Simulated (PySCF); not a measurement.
# LiI (Lithium Iodide): levels of theory compared

We compute a comparison of 6 runs (PBE/STO-3G, SVWN5/STO-3G, BCCD(T)/STO-3G, CCSDT(Q)/STO-3G, NEVPT2(2,2)/STO-3G, QCISD(T)/STO-3G) of LiI (Lithium Iodide). Input form: a Python script.

The results are computed with PySCF 2.14.0.

18 further runs of the same task are left out: 5 that didn't finish, 13 set aside as unsound or not needed.

## 1. The structure to begin with

The species is LiI (2 atoms), meant as a singlet with charge 0. SMILES: `[Li][I]`. Geometry: the measured bond length.

Bond lengths: Li1–I2 2.392 Å.

## 2. A single-point energy at PBE/STO-3G (run 1)

File calc.py:

```python
# Lithium Iodide
from pyscf import gto, dft

molecule = gto.M(
    atom='Li 0.000000 0.000000 0.000000; I 0.000000 0.000000 2.391924',
    charge=0,
    basis='sto-3g',
    verbose=3,
    max_memory=1860,
)

myscf = dft.RKS(molecule)
myscf.xc = 'pbe'
myscf.grids.level = 5
myscf.conv_tol = 1e-10
myscf.kernel()
if not myscf.converged:
    myscf = myscf.newton().run(myscf.mo_coeff, myscf.mo_occ)

etot = myscf.e_tot
print('E = %.10f Eh' % etot)
```

The run is started by

```sh
$ OMP_NUM_THREADS=1 python calc.py
```

The log of the run:

```text
converged SCF energy = -6859.66832772987
E = -6859.6683277299 Eh
```

It took 1.9 s on 1 thread of Arm Neoverse V2, shared host; peak memory 0.22 GiB.

## 3. A single-point energy at SVWN5/STO-3G (run 2)

File job.py:

```python
from pyscf import gto, dft

system = gto.M(
    atom='''
Li   0.000000   0.000000   0.000000
I    0.000000   0.000000   2.391924
''',
    max_memory=1860,
    charge=0,
    basis='sto-3g',
    verbose=4,
)

mf = dft.RKS(system, xc='svwn')
mf.grids.level = 5
mf.conv_tol = 1e-10
mf.kernel()
if not mf.converged:
    mf = mf.newton().run(mf.mo_coeff, mf.mo_occ)

energy = mf.e_tot
print('Final energy', energy)
```

The run is started by

```sh
$ OMP_NUM_THREADS=1 python job.py
```

The log of the run:

```text
PySCF version 2.14.0

[INPUT] num. atoms = 2
[INPUT] num. electrons = 56
[INPUT] charge = 0
[INPUT] spin (= nelec alpha-beta = 2S) = 0
[INPUT] symmetry False subgroup None
[INPUT] Mole.unit = angstrom
[INPUT] Symbol           X                Y                Z      unit          X                Y                Z       unit  Magmom
[INPUT]  1 Li     0.000000000000   0.000000000000   0.000000000000 AA    0.000000000000   0.000000000000   0.000000000000 Bohr   0.0
[INPUT]  2 I      0.000000000000   0.000000000000   2.391924000000 AA    0.000000000000   0.000000000000   4.520081270774 Bohr   0.0

nuclear repulsion = 35.1763586703758
number of shells = 14
number of NR pGTOs = 96
number of NR cGTOs = 32
basis = sto-3g
ecp = {}

******** <class 'pyscf.dft.rks.RKS'> ********
method = RKS
initial guess = minao
damping factor = 0
level_shift factor = 0
DIIS = <class 'pyscf.scf.diis.CDIIS'>
diis_start_cycle = 1
diis_space = 8
diis_damp = 0
SCF conv_tol = 1e-10
SCF conv_tol_grad = None
SCF max_cycles = 50
direct_scf = True
direct_scf_tol = 1e-13
XC library pyscf.dft.libxc version 7.0.0
    S. Lehtola, C. Steigemann, M. J.T. Oliveira, and M. A.L. Marques.,  SoftwareX 7, 1–5 (2018)
XC functionals = svwn
    P. A. M. Dirac.,  Math. Proc. Cambridge Philos. Soc. 26, 376 (1930)
    F. Bloch.,  Z. Phys. 57, 545 (1929)
    S. H. Vosko, L. Wilk, and M. Nusair.,  Can. J. Phys. 58, 1200 (1980)
radial grids:
    Treutler-Ahlrichs [JCP 102, 346 (1995); DOI:10.1063/1.469408] (M4) radial grids

becke partition: Becke, JCP 88, 2547 (1988); DOI:10.1063/1.454033
pruning grids: <function nwchem_prune>
grids dens level: 5
symmetrized grids: False
atomic radii adjust function: <function treutler_atomic_radii_adjust>
small_rho_cutoff = 0
Set gradient conv threshold to 1e-05
Initial guess from minao.
tot grids = 88400
init E= -6832.59324200221
  HOMO = -0.569544176509171  LUMO = -0.18654614851412  gap/eV = 10.42191
cycle= 1 E= -6853.96087469783  delta_E= -21.4  |g|= 0.288  |ddm|= 1.46
  HOMO = -0.0641953025139853  LUMO = -0.0515530401544256  gap/eV = 0.34401
cycle= 2 E= -6853.1095191047  delta_E= 0.851  |g|= 1.38  |ddm|= 3.77
  HOMO = -0.112882151135844  LUMO = -0.026985661159727  gap/eV = 2.33736
cycle= 3 E= -6854.05739272641  delta_E= -0.948  |g|= 0.109  |ddm|= 2.44
  HOMO = -0.139807681679287  LUMO = -0.0362339564421437  gap/eV = 2.81838
cycle= 4 E= -6854.06661135734  delta_E= -0.00922  |g|= 0.00241  |ddm|= 0.332
  HOMO = -0.142190076108551  LUMO = -0.0378598325758205  gap/eV = 2.83897
cycle= 5 E= -6854.06661550556  delta_E= -4.15e-06  |g|= 0.000314  |ddm|= 0.0079
  HOMO = -0.142327734994308  LUMO = -0.0379066908009649  gap/eV = 2.84144
cycle= 6 E= -6854.06661559464  delta_E= -8.91e-08  |g|= 3.74e-06  |ddm|= 0.00107
  HOMO = -0.142329996087942  LUMO = -0.0379078520261481  gap/eV = 2.84147
cycle= 7 E= -6854.06661559465  delta_E= -1.64e-11  |g|= 5.3e-07  |ddm|= 1.84e-05
  HOMO = -0.142329686837326  LUMO = -0.0379078992722726  gap/eV = 2.84146
Extra cycle  E= -6854.06661559465  delta_E= 3.64e-12  |g|= 8.16e-07  |ddm|= 4.81e-06
converged SCF energy = -6854.06661559465
Final energy -6854.06661559465
```

Wall time 1.2 s (1 thread of Arm Neoverse V2, shared host); peak memory 0.15 GiB.

Runs 3 to 5 aren't shown in full; the table further down has their settings and results.

## 4. The energy at QCISD(T)/STO-3G (run 6)

File mol.xyz:

```xyz
2
ILi
Li     0.000000     0.000000     0.000000
I      0.000000     0.000000     2.391924
```

File run.py:

```python
from pyscf import gto, cc

molecule = gto.M(
    atom='mol.xyz',
    max_memory=1860,
    verbose=3,
    basis='sto-3g',
    charge=0,
)

mf = molecule.RHF()
mf.conv_tol = 1e-10
mf.kernel()
if not mf.converged:
    mf = mf.newton().run(mf.mo_coeff, mf.mo_occ)

mycc = cc.QCISD(mf, frozen=18)
mycc.kernel()
e_t = mycc.qcisd_t()
e_tot = mycc.e_tot + e_t
print('Final energy', e_tot)
```

The run is started by

```sh
$ OMP_NUM_THREADS=1 python run.py
```

The log of the run:

```text
converged SCF energy = -6858.11865540171
E(QCISD) = -6858.136055226425  E_corr = -0.01739982471863952
QCISD(T) correction = -0.00124775163277476
Final energy -6858.137302978058
```

Wall time 0.72 s (1 thread of Arm Neoverse V2, shared host); peak memory 0.12 GiB.

## 5. The series

| run | level | integration grid | frozen core orbitals | energy (Eh) | dipole moment (D) of the reference | HOMO energy (eV) | LUMO energy (eV) | wall time |
| --- | --- | --- | --- | --- | --- | --- | --- | --- |
| 1 | PBE/STO-3G | 5 | – | -6859.668328 | 3.92 | -3.79 | -1.05 | 1.9 s |
| 2 | SVWN5/STO-3G | 5 | – | -6854.066616 | 3.92 | -3.87 | -1.03 | 1.2 s |
| 3 | BCCD(T)/STO-3G | – | 18 | -6858.136794 | – | – | – | 0.87 s |
| 4 | CCSDT(Q)/STO-3G | – | 18 | -6858.137104 | 4.84 | -6.83 | 1.95 | 2.6 s |
| 5 | NEVPT2(2,2)/STO-3G | – | – | -6858.133927 | 4.84 | -6.83 | 1.95 | 1.1 s |
| 6 | QCISD(T)/STO-3G | – | 18 | -6858.137303 | 4.84 | -6.83 | 1.95 | 0.72 s |

## 6. Outcome

| quantity | value |
| --- | --- |
| run 6: total energy | -6858.13730 Eh |
| run 6: dipole moment (Hartree–Fock density) | 4.84 D |
| run 6: HOMO energy (Hartree–Fock orbitals) | -6.83 eV |
| run 6: LUMO energy (Hartree–Fock orbitals) | 1.95 eV |
| run 6: HOMO–LUMO gap (Hartree–Fock orbitals) | 8.78 eV |
| run 6: correlation energy (18 core orbitals frozen) | -18.6 mEh |
| run 6: (T) correction | -1.25 mEh |
| run 6: T1 diagnostic | 0.015 |

**Reading.** Totals of different functionals can't be ranked against each other. In runs 1, 2, 3, 4, 5, 6 the basis is minimal, so the values are rough. In runs 1, 2, 3, 4, 5, 6 relativity is left out where basis or elements ask for it. All runs together took 8.5 s, the longest 2.6 s.
